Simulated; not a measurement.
**C₂H₆FMoNO₂: one molecule under many settings**

How do the results and run time of C₂H₆FMoNO₂ respond when the settings are drawn wide?

Program: an electronic-structure code, Gaussian basis. Level of theory: the settings change from run to run. These are calculated values, not measurements.

## Step 1: The geometry

An earlier PBE0-D4 in a triple-zeta def2 set relaxation fixed the geometry. Mo takes a core potential in def2 sets; no spin-orbit term is included.

13 atoms, charge 0, spin multiplicity 1.

Atoms are counted from 1 here; the program's logs count them from 0.

Bond lengths: C1–N2 1.449 Å, C1–H8 1.096 Å, C1–H9 1.090 Å, C1–H10 1.096 Å, N2–C3 1.449 Å, N2–Mo4 1.905 Å, C3–H11 1.096 Å, C3–H12 1.096 Å, C3–H13 1.090 Å, Mo4–O5 1.681 Å, Mo4–O6 1.680 Å, Mo4–F7 1.861 Å. Angles: N2–C1–H8 110.3°, N2–C1–H9 110.9°, N2–C1–H10 110.3°, H8–C1–H9 108.5°, H8–C1–H10 108.3°, H9–C1–H10 108.5°, C1–N2–C3 113.7°, C1–N2–Mo4 123.2°, C3–N2–Mo4 122.9°, N2–C3–H11 110.2°, N2–C3–H12 110.3°, N2–C3–H13 110.9°, H11–C3–H12 108.3°, H11–C3–H13 108.5°, H12–C3–H13 108.5°, N2–Mo4–O5 107.8°, N2–Mo4–O6 107.7°, N2–Mo4–F7 108.6° and more.

## Step 2: SVWN5/ANO-RCC-VTZP

This run has atoms shaken by 0.08 Å.

in.yaml

```yaml
crystal:
  periodic: [false, false, false]
  atoms:
    - {symbol: C, position_ang: [-0.698548, -0.450585, 1.188285]}
    - {symbol: N, position_ang: [-0.083178, -0.190930, 0.096861]}
    - {symbol: C, position_ang: [1.091480, -1.005135, -0.271468]}
    - {symbol: Mo, position_ang: [-0.479101, 1.397963, -0.966007]}
    - {symbol: O, position_ang: [1.037353, 1.801809, -1.695136]}
    - {symbol: O, position_ang: [-0.832775, 2.617038, -0.058546]}
    - {symbol: F, position_ang: [-1.564038, 0.972935, -2.301655]}
    - {symbol: H, position_ang: [-1.351916, -1.444364, 1.274137]}
    - {symbol: H, position_ang: [-1.505193, 0.309305, 1.618809]}
    - {symbol: H, position_ang: [0.116537, -0.591392, 2.006151]}
    - {symbol: H, position_ang: [0.752516, -2.109344, -0.282598]}
    - {symbol: H, position_ang: [1.775395, -1.031057, 0.489659]}
    - {symbol: H, position_ang: [1.632772, -0.816943, -1.171748]}
basis:
  gaussian: {orbitals: ANO-RCC-VTZP}
hamiltonian: {xc: {name: SVWN5}}
output: {forces: true}
```

On the command line:

```
dft run in.yaml --threads 2 --pin off --events-out ev --progress --plain --max-ram 32768MiB --backend cuda --devices 0, --max-vram 18GiB
```

What it wrote, shortened:

```text
Functional definition: SVWN5
  name "SVWN5"
  cite "Dirac, Proc. Camb. Phil. Soc. 26, 376 (1930) doi:10.1017/S0305004100016108"
  cite "Slater, Phys. Rev. 81, 385 (1951) doi:10.1103/PhysRev.81.385"
  cite "Vosko, Wilk & Nusair, Can. J. Phys. 58, 1200 (1980) doi:10.1139/p80-159"
[...]
2245 factors; their error is unknown
[...]
mean field -120444.69224501 eV, -4426.2607996594 hartree, gradient 1.9e-5 eV, S^2 0.000000; 0 other end points of the search recorded, 0 dependent functions left out
[...]
reference -120444.69232810 eV, -4426.2608027132 hartree; 46, 46 occupied and 286, 286 virtual orbitals, 2245 factors
Total energy: -120444.69232810 eV, -4426.2608027132 hartree
Relativity: scalar
Atom 0 at    -0.698548    -0.450585     1.188285 Å, force    -3.577253    -2.220203     7.969564 eV/Å
Atom 1 at    -0.083178    -0.190930     0.096861 Å, force     3.129258     2.081293    -7.052511 eV/Å
Atom 2 at     1.091480    -1.005135    -0.271468 Å, force    -3.609445    -2.099530    -0.302169 eV/Å
Atom 3 at    -0.479101     1.397963    -0.966007 Å, force     6.849684    -6.016593    -3.887226 eV/Å
Atom 4 at     1.037353     1.801809    -1.695136 Å, force    -1.352624    -0.543564     0.566880 eV/Å
Atom 5 at    -0.832775     2.617038    -0.058546 Å, force    -2.873421     6.602844     5.265810 eV/Å
Atom 6 at    -1.564038     0.972935    -2.301655 Å, force    -2.263341    -0.481608    -2.007746 eV/Å
Atom 7 at    -1.351916    -1.444364     1.274137 Å, force     1.118391     1.117320    -0.536989 eV/Å
Atom 8 at    -1.505193     0.309305     1.618809 Å, force     1.617957    -0.817245    -1.038080 eV/Å
Atom 9 at     0.116537    -0.591392     2.006151 Å, force    -1.188509     0.094940    -0.197996 eV/Å
Atom 10 at     0.752516    -2.109344    -0.282598 Å, force     0.197423     1.115998    -0.329855 eV/Å
Atom 11 at     1.775395    -1.031057     0.489659 Å, force     2.053892     0.432879     2.605177 eV/Å
Atom 12 at     1.632772    -0.816943    -1.171748 Å, force    -0.102013     0.733471    -1.054858 eV/Å
Dipole moment:    -0.109216    -0.666287     0.446734 e Å
```

Wall time 19 s (1 × H100 (card shared with other runs) with 2 threads of AMD EPYC 7R13, shared host); peak host memory 1.1 GiB.

Largest force 9.911 eV/Å, dipole 3.89 D.

## Step 3: BCCD(T)/def2-SVPD

This run has unrestricted orbitals, atoms shaken by 0.08 Å.

in.yaml

```yaml
crystal:
  periodic: [false, false, false]
  atoms:
    - {symbol: C, position_ang: [-0.704831, -0.469530, 1.411602]}
    - {symbol: N, position_ang: [0.085346, -0.195732, -0.013594]}
    - {symbol: C, position_ang: [0.992006, -0.961907, -0.346066]}
    - {symbol: Mo, position_ang: [-0.421943, 1.497376, -0.901002]}
    - {symbol: O, position_ang: [1.113943, 1.998149, -1.637941]}
    - {symbol: O, position_ang: [-1.019602, 2.601657, 0.191328]}
    - {symbol: F, position_ang: [-1.643219, 1.022232, -2.134859]}
    - {symbol: H, position_ang: [-1.272005, -1.551396, 1.252663]}
    - {symbol: H, position_ang: [-1.568535, 0.355264, 1.397299]}
    - {symbol: H, position_ang: [-0.065544, -0.519228, 2.016922]}
    - {symbol: H, position_ang: [0.627143, -2.092205, -0.474788]}
    - {symbol: H, position_ang: [1.830376, -1.055676, 0.529593]}
    - {symbol: H, position_ang: [1.573989, -0.668557, -1.134733]}
basis:
  gaussian: {orbitals: def2-SVPD}
magnetization: {spin_polarized: true, initial_magnetization: 0}
hamiltonian: {xc: {name: HF}}
correlation: {method: bccd_t}
```

The command is unchanged.

What it wrote, shortened:

```text
Functional definition: HF
  name "HF"
  cite "Fock, Z. Phys. 61, 126 (1930) doi:10.1007/BF01340294"
  parent pbe
[...]
2064 factors; integrals over basis functions are off by at most 9.4e-4 eV
[...]
mean field -12244.60560729 eV, -449.9809563762 hartree, gradient 2.2e-6 eV, S^2 0.592226; 15 other end points of the search recorded, 0 dependent functions left out
determinant -12244.60560729 eV, -449.9809563762 hartree, with singles and doubles -12285.87045278 eV, -451.4974114775 hartree
determinant -12244.41028366 eV, -449.9737783653 hartree, with singles and doubles -12285.98350759 eV, -451.5015661651 hartree
determinant -12243.08620386 eV, -449.9251193299 hartree, with singles and doubles -12282.40445004 eV, -451.3700382261 hartree
determinant -12244.60560729 eV, -449.9809563762 hartree, with singles and doubles -12285.94834161 eV, -451.5002738393 hartree
determinant -12244.41028366 eV, -449.9737783653 hartree, with singles and doubles -12285.93971661 eV, -451.4999568763 hartree
6 core orbitals not correlated: weight in the atoms' cores, before any rotation towards them, 1.000 or more for the frozen orbitals, at most 0.000 for the correlated occupied ones
reference -12244.60560729 eV, -449.9809563762 hartree; 26, 26 occupied and 179, 179 virtual orbitals, 2064 factors
second order -40.93142905 eV of doubles, -0.00000000 eV of singles
cycle   1  -40.03013588 eV  change     1.3e0 eV  update   1.6e-1
[...]
cycle  16  -41.08098669 eV  change    4.4e-6 eV  update   6.0e-5
perturbative correction -2.73453299 eV, -0.1004922338 hartree
Total energy: -12288.42112697 eV, -451.5911470252 hartree
```

Wall time 80 s (1 × H100 (card shared with other runs) with 2 threads of AMD EPYC 7R13, shared host); peak host memory 2.4 GiB.

⟨S²⟩ 0.592. The spin excess of 0.59 shows a contaminated determinant.

## Step 4: B2PLYP/def2-SVP

Options: atoms shaken by 0.03 Å.

in.yaml

```yaml
crystal:
  periodic: [false, false, false]
  atoms:
    - {symbol: C, position_ang: [-0.699367, -0.463531, 1.313813]}
    - {symbol: N, position_ang: [0.058664, -0.120696, 0.090463]}
    - {symbol: C, position_ang: [1.058044, -1.072457, -0.321089]}
    - {symbol: Mo, position_ang: [-0.337414, 1.456727, -0.974918]}
    - {symbol: O, position_ang: [1.099186, 1.899454, -1.693226]}
    - {symbol: O, position_ang: [-0.885153, 2.640725, 0.095887]}
    - {symbol: F, position_ang: [-1.616983, 1.029623, -2.283185]}
    - {symbol: H, position_ang: [-1.227616, -1.401536, 1.211218]}
    - {symbol: H, position_ang: [-1.446519, 0.341966, 1.488521]}
    - {symbol: H, position_ang: [-0.013216, -0.496393, 2.135940]}
    - {symbol: H, position_ang: [0.644243, -2.022605, -0.441068]}
    - {symbol: H, position_ang: [1.734890, -1.117680, 0.561246]}
    - {symbol: H, position_ang: [1.618485, -0.714282, -1.152356]}
basis:
  gaussian: {orbitals: def2-SVP}
hamiltonian: {xc: {name: B2PLYP}}
output: {forces: true}
```

On the command line:

```
dft run in.yaml --threads 2 --pin off --events-out ev --progress --plain --max-ram 32768MiB --backend cpu
```

What it wrote, shortened:

```text
Functional definition: B2PLYP
  name "B2PLYP"
  cite "Grimme, J. Chem. Phys. 124, 034108 (2006) doi:10.1063/1.2148954"
  cite "Becke, Phys. Rev. A 38, 3098 (1988) doi:10.1103/PhysRevA.38.3098"
  cite "Lee, Yang & Parr, Phys. Rev. B 37, 785 (1988) doi:10.1103/PhysRevB.37.785"
[...]
1454 factors; integrals over basis functions are off by at most 1.5e-3 eV
[...]
mean field -12297.94666014 eV, -451.9412039125 hartree, gradient 8.2e-6 eV, S^2 0.000000; 0 other end points of the search recorded, 0 dependent functions left out
6 core orbitals not correlated: weight in the atoms' cores, before any rotation towards them, 1.000 or more for the frozen orbitals, at most 0.000 for the correlated occupied ones
reference -12297.94686758 eV, -451.9412115357 hartree; 26, 26 occupied and 113, 113 virtual orbitals, 1454 factors
second order -51.52164628 eV of doubles, -0.00000000 eV of singles
[...]
Atom 3 at    -0.337414     1.456727    -0.974918 Å, force    -1.424926    -1.909807     0.641888 eV/Å
Atom 4 at     1.099186     1.899454    -1.693226 Å, force     2.069010     0.720699    -1.036272 eV/Å
Atom 5 at    -0.885153     2.640725     0.095887 Å, force    -0.424161     0.950686     0.745536 eV/Å
Atom 6 at    -1.616983     1.029623    -2.283185 Å, force    -0.136592     0.010810    -0.090792 eV/Å
Atom 7 at    -1.227616    -1.401536     1.211218 Å, force    -0.230347    -0.656929    -0.111336 eV/Å
Atom 8 at    -1.446519     0.341966     1.488521 Å, force     0.314415    -0.430259     0.112433 eV/Å
Atom 9 at    -0.013216    -0.496393     2.135940 Å, force     0.579572    -0.172744     0.986133 eV/Å
Atom 10 at     0.644243    -2.022605    -0.441068 Å, force    -0.829313    -2.052312    -0.674865 eV/Å
Atom 11 at     1.734890    -1.117680     0.561246 Å, force     0.326380    -0.402614    -0.432141 eV/Å
Atom 12 at     1.618485    -0.714282    -1.152356 Å, force     0.489914     0.143625    -1.069626 eV/Å
Dipole moment:     0.121051    -0.786018     0.460529 e Å
```

Run time: 15 s. Hardware: 2 threads of AMD EPYC 7R13, shared host.

Largest force 3.283 eV/Å, dipole 4.41 D.

## Step 5: RPBE/def2-TZVPD

Options: atoms shaken by 0.15 Å, relativity set to scalar, the search for lower states set to light.

in.yaml

```yaml
crystal:
  periodic: [false, false, false]
  atoms:
    - {symbol: C, position_ang: [-0.709041, -0.041642, 1.433971]}
    - {symbol: N, position_ang: [-0.048888, -0.280448, 0.189693]}
    - {symbol: C, position_ang: [1.048810, -0.999363, -0.228057]}
    - {symbol: Mo, position_ang: [-0.218590, 1.447604, -0.773973]}
    - {symbol: O, position_ang: [0.951556, 1.895719, -1.766058]}
    - {symbol: O, position_ang: [-0.889341, 2.484841, 0.171844]}
    - {symbol: F, position_ang: [-1.574151, 1.132287, -2.382801]}
    - {symbol: H, position_ang: [-1.030622, -1.242552, 0.866990]}
    - {symbol: H, position_ang: [-1.476471, 0.470124, 1.564155]}
    - {symbol: H, position_ang: [0.065155, -0.499439, 2.330193]}
    - {symbol: H, position_ang: [0.580984, -2.039333, -0.706125]}
    - {symbol: H, position_ang: [1.764732, -1.333325, 0.533641]}
    - {symbol: H, position_ang: [1.511700, -0.787622, -1.058516]}
basis:
  gaussian: {orbitals: def2-TZVPD}
hamiltonian: {xc: {name: RPBE}, pseudopotentials: {relativity: scalar}}
scf: {lower_state_search: light}
output: {forces: true}
```

On the command line:

```
dft run in.yaml --threads 2 --pin off --events-out ev --progress --plain --max-ram 32768MiB --backend cuda --devices 0, --max-vram 18GiB
```

What it wrote, shortened:

```text
Functional definition: RPBE
  name "RPBE"
  cite "Hammer, Hansen & Nørskov, Phys. Rev. B 59, 7413 (1999) doi:10.1103/PhysRevB.59.7413"
  cite "Perdew, Burke & Ernzerhof, Phys. Rev. Lett. 77, 3865 (1996) doi:10.1103/PhysRevLett.77.3865"
[...]
1706 factors; their error is unknown
[...]
mean field -12339.19228916 eV, -453.4569528217 hartree, gradient 4.3e-5 eV, S^2 0.000000; 0 other end points of the search recorded, 0 dependent functions left out
[...]
reference -12339.19235623 eV, -453.4569552864 hartree; 32, 32 occupied and 293, 293 virtual orbitals, 1706 factors
Total energy: -12339.19235623 eV, -453.4569552864 hartree
Relativity: scalar
Atom 0 at    -0.709041    -0.041642     1.433971 Å, force     8.957025   -13.866241     0.740394 eV/Å
Atom 1 at    -0.048888    -0.280448     0.189693 Å, force     1.076330     7.738179    -2.976429 eV/Å
[...]
Atom 3 at    -0.218590     1.447604    -0.773973 Å, force    -4.297751   -11.301107    -6.768457 eV/Å
Atom 4 at     0.951556     1.895719    -1.766058 Å, force     6.626727     3.109705    -3.827551 eV/Å
Atom 5 at    -0.889341     2.484841     0.171844 Å, force    -4.000013     8.755927     7.193189 eV/Å
Atom 6 at    -1.574151     1.132287    -2.382801 Å, force     1.276108     0.080603     2.225171 eV/Å
Atom 7 at    -1.030622    -1.242552     0.866990 Å, force    -1.584160     1.505842     3.465135 eV/Å
Atom 8 at    -1.476471     0.470124     1.564155 Å, force    -6.712672     5.032796     0.894363 eV/Å
Atom 9 at     0.065155    -0.499439     2.330193 Å, force    -2.376722     1.924923    -1.657440 eV/Å
Atom 10 at     0.580984    -2.039333    -0.706125 Å, force     0.849430     1.084441     1.350790 eV/Å
Atom 11 at     1.764732    -1.333325     0.533641 Å, force     0.093281     0.121186     0.322130 eV/Å
Atom 12 at     1.511700    -0.787622    -1.058516 Å, force     2.620246     2.618731    -4.576402 eV/Å
Dipole moment:     0.450232    -0.677811     0.916275 e Å
```

Run time: 12 s. Hardware: 1 × H100 (card shared with other runs) with 2 threads of AMD EPYC 7R13, shared host; peak host memory 0.85 GiB.

Largest force 16.524 eV/Å, dipole 5.89 D.

## Step 6: CCSD(T)/STO-3G

Options: finite nuclei.

in.yaml

```yaml
crystal:
  periodic: [false, false, false]
  atoms:
    - {symbol: C, position_ang: [-0.692238, -0.435226, 1.284950]}
    - {symbol: N, position_ang: [0.006391, -0.118479, 0.055790]}
    - {symbol: C, position_ang: [1.062223, -1.054818, -0.272904]}
    - {symbol: Mo, position_ang: [-0.336668, 1.453988, -0.962992]}
    - {symbol: O, position_ang: [1.107653, 1.924723, -1.681895]}
    - {symbol: O, position_ang: [-0.917470, 2.629075, 0.088556]}
    - {symbol: F, position_ang: [-1.608466, 1.053872, -2.261837]}
    - {symbol: H, position_ang: [-1.206781, -1.398204, 1.191606]}
    - {symbol: H, position_ang: [-1.430492, 0.330664, 1.520798]}
    - {symbol: H, position_ang: [0.017144, -0.503901, 2.117993]}
    - {symbol: H, position_ang: [0.643423, -2.051965, -0.449216]}
    - {symbol: H, position_ang: [1.779546, -1.124076, 0.553242]}
    - {symbol: H, position_ang: [1.596035, -0.740253, -1.169293]}
basis:
  gaussian: {orbitals: STO-3G, nuclear_model: gaussian}
hamiltonian: {xc: {name: HF}}
correlation: {method: ccsd_t}
```

On the command line:

```
dft run in.yaml --threads 2 --pin off --events-out ev --progress --plain --max-ram 32768MiB --backend cpu
```

What it wrote, shortened:

```text
Functional definition: HF
  name "HF"
  cite "Fock, Z. Phys. 61, 126 (1930) doi:10.1007/BF01340294"
  parent pbe
[...]
855 factors; integrals over basis functions are off by at most 2.7e-4 eV
[...]
mean field -117386.20473914 eV, -4313.8634569362 hartree, gradient 9.9e-6 eV, S^2 0.000000; 1 other end points of the search recorded, 0 dependent functions left out; unrestricted orbitals would lower it
20 core orbitals not correlated: weight in the atoms' cores, before any rotation towards them, 0.999 or more for the frozen orbitals, at most 0.000 for the correlated occupied ones
reference -117386.20473914 eV, -4313.8634569362 hartree; 26, 26 occupied and 17, 17 virtual orbitals, 855 factors
second order -16.98722283 eV of doubles, -0.00000000 eV of singles
cycle   1  -13.56316643 eV  change     3.4e0 eV  update   3.5e-1
[...]
cycle  12  -16.02421167 eV  change    2.1e-5 eV  update   2.3e-5
perturbative correction -1.53268546 eV, -0.0563251519 hartree
Total energy: -117403.76163628 eV, -4314.5086610054 hartree
```

Run time: 3 s. Hardware: 2 threads of AMD EPYC 7R13, shared host.

T1 0.021.

## Step 7: BHLYP/def2-TZVPD

This run has atoms shaken by 0.08 Å, density fitting with def2-universal-jkfit.

in.yaml

```yaml
crystal:
  periodic: [false, false, false]
  atoms:
    - {symbol: C, position_ang: [-0.804697, -0.521111, 1.236861]}
    - {symbol: N, position_ang: [-0.001780, -0.212037, 0.066784]}
    - {symbol: C, position_ang: [1.113118, -0.997946, -0.185725]}
    - {symbol: Mo, position_ang: [-0.360810, 1.342014, -1.009365]}
    - {symbol: O, position_ang: [1.207297, 2.024820, -1.500763]}
    - {symbol: O, position_ang: [-0.800489, 2.687694, 0.101699]}
    - {symbol: F, position_ang: [-1.491228, 0.983721, -2.309915]}
    - {symbol: H, position_ang: [-1.146464, -1.413834, 1.154430]}
    - {symbol: H, position_ang: [-1.499666, 0.214647, 1.355560]}
    - {symbol: H, position_ang: [0.023715, -0.689686, 2.153178]}
    - {symbol: H, position_ang: [0.659565, -2.198334, -0.464708]}
    - {symbol: H, position_ang: [1.826923, -1.024457, 0.633246]}
    - {symbol: H, position_ang: [1.817502, -0.734104, -1.237544]}
basis:
  gaussian: {orbitals: def2-TZVPD, fitting: {mean_field: def2-universal-jkfit}}
hamiltonian: {xc: {name: BHLYP}}
output: {forces: true}
```

On the command line:

```
dft run in.yaml --threads 2 --pin off --events-out ev --progress --plain --max-ram 32768MiB --backend cuda --devices 0, --max-vram 18GiB
```

What it wrote, shortened:

```text
Functional definition: BHLYP
  name "BHLYP"
  cite "Becke, J. Chem. Phys. 98, 1372 (1993) doi:10.1063/1.464304"
  cite "Becke, Phys. Rev. A 38, 3098 (1988) doi:10.1103/PhysRevA.38.3098"
  cite "Lee, Yang & Parr, Phys. Rev. B 37, 785 (1988) doi:10.1103/PhysRevB.37.785"
[...]
821 factors; integrals over basis functions are off by at most 1.6e0 eV
[...]
mean field -12324.79073241 eV, -452.9277053727 hartree, gradient 1.9e-5 eV, S^2 0.000000; 0 other end points of the search recorded, 0 dependent functions left out
[...]
reference -12324.79097328 eV, -452.9277142247 hartree; 32, 32 occupied and 293, 293 virtual orbitals, 821 factors
Total energy: -12324.79097328 eV, -452.9277142247 hartree
Atom 0 at    -0.804697    -0.521111     1.236861 Å, force     7.304284     2.537123     1.984125 eV/Å
Atom 1 at    -0.001780    -0.212037     0.066784 Å, force    -1.176743     2.079754    -0.981105 eV/Å
[...]
Atom 3 at    -0.360810     1.342014    -1.009365 Å, force     7.092339     8.326215     5.795326 eV/Å
Atom 4 at     1.207297     2.024820    -1.500763 Å, force    -4.555030    -3.091412     0.411145 eV/Å
Atom 5 at    -0.800489     2.687694     0.101699 Å, force    -0.090335    -4.893004    -3.349511 eV/Å
Atom 6 at    -1.491228     0.983721    -2.309915 Å, force    -2.140907    -0.634591    -2.408694 eV/Å
Atom 7 at    -1.146464    -1.413834     1.154430 Å, force    -2.844621    -5.590926    -0.731583 eV/Å
Atom 8 at    -1.499666     0.214647     1.355560 Å, force    -1.665525     1.649106     0.987663 eV/Å
Atom 9 at     0.023715    -0.689686     2.153178 Å, force    -2.528426     1.143260    -1.932463 eV/Å
Atom 10 at     0.659565    -2.198334    -0.464708 Å, force     1.791578     3.354492     1.084208 eV/Å
Atom 11 at     1.826923    -1.024457     0.633246 Å, force    -0.196346    -0.221293     0.051376 eV/Å
Atom 12 at     1.817502    -0.734104    -1.237544 Å, force    -2.598303    -0.432938     3.339785 eV/Å
Dipole moment:    -0.159223    -1.057213     0.241833 e Å
```

Run time: 15 s. Hardware: 1 × H100 (card shared with other runs) with 2 threads of AMD EPYC 7R13, shared host; peak host memory 0.81 GiB.

Largest force 12.378 eV/Å, dipole 5.27 D.

(Part 1 of 2 ends here.)
